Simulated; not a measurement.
# CdPbS2 under changes of volume

One of the cells (23.851 Å³/atom); the others are scaled copies at fixed shape and fractional positions:

```
Pb Cd S
1.0
     2.03929    1.17738    6.62259
    -2.03929    1.17738    6.62259
     0.00000   -2.35477    6.62259
Pb Cd S
1 1 2
Direct
  0.50000 0.50000 0.50000
  0.00000 0.00000 0.00000
  0.25872 0.25872 0.25872
  0.74128 0.74128 0.74128
```

The cell comes from a database or a generator and needn't be the stable form of this composition.

* Program: an electronic-structure code
* Functional: LDA
* Potentials or basis: built-in PAW
* Cutoff: 420 eV (not typed: the program's choice for these potentials)
* k mesh: 7 × 7 × 7
* Occupations: fermi-dirac, width 0.05 eV
* Spin: no spin polarisation

| volume (Å³/atom) | energy over the lowest point (meV/atom) | pressure (GPa) | gap on the mesh (eV) | largest force (eV/Å) |
| --- | --- | --- | --- | --- |
| 22.420 | 0.00 | -1.9 | 0.93 | 0.090 |
| 22.897 | ? | ? | ? | ? |
| 23.374 | 19.34 | -4.5 | 1.00 | 0.077 |
| 23.851 | 34.39 | -5.6 | 1.03 | 0.070 |
| 24.329 | 52.48 | -6.5 | 1.05 | 0.062 |
| 24.806 | 73.25 | -7.4 | 1.07 | 0.055 |
| 25.283 | 96.38 | -8.1 | 1.07 | 0.047 |

Question: What does the run at 22.897 Å³/atom give?

Answer: Energy over the lowest point 7.73 meV/atom; pressure -3.3 GPa; gap on the mesh 0.97 eV; largest force 0.084 eV/Å.

Worked out: A Birch-Murnaghan fit of order 3 (a polynomial in V^(-2/3)) to the other rows has its minimum at 21.85 Å³/atom, just outside them, with B0 = V·E''(V) = 78 GPa and B' = 4.6 at fixed shape and positions, which overstates the stiffness. It gives 7.74 meV/atom at 22.897 Å³/atom, against the run's 7.73, and -dE/dV = -3.3 GPa, against -3.3. A parabola through the other rows of the gap, of slope 1.78 eV per unit of ln V there, gives 0.97 eV, against the run's 0.97.

Energies are extrapolated to zero smearing.

Caveats: odd divisions of the mesh miss points on the zone boundary, where band edges often lie, so the gap on the mesh can be too wide; spin-orbit coupling is left out, which as a rule narrows the gap of such compounds by several tenths of an eV; the PAW data sets come from PBE, with cores solved anew for the run's functional, which leaves a small shift of forces and pressure.

A mesh can miss the band edges.

Cost: 7 timed runs behind this (LDA single point; inputs of 4 atoms) needed 3.7 to 6 s of wall time each (median 4.5 s), on one thread of Intel Xeon at 2.3 GHz. Launch command: `dft run input.yaml --threads 1 --pin off --max-ram 3584MiB --backend cpu --events-out ev --progress --plain --runs-dir out`. The hosts were shared, and the program was a development build.
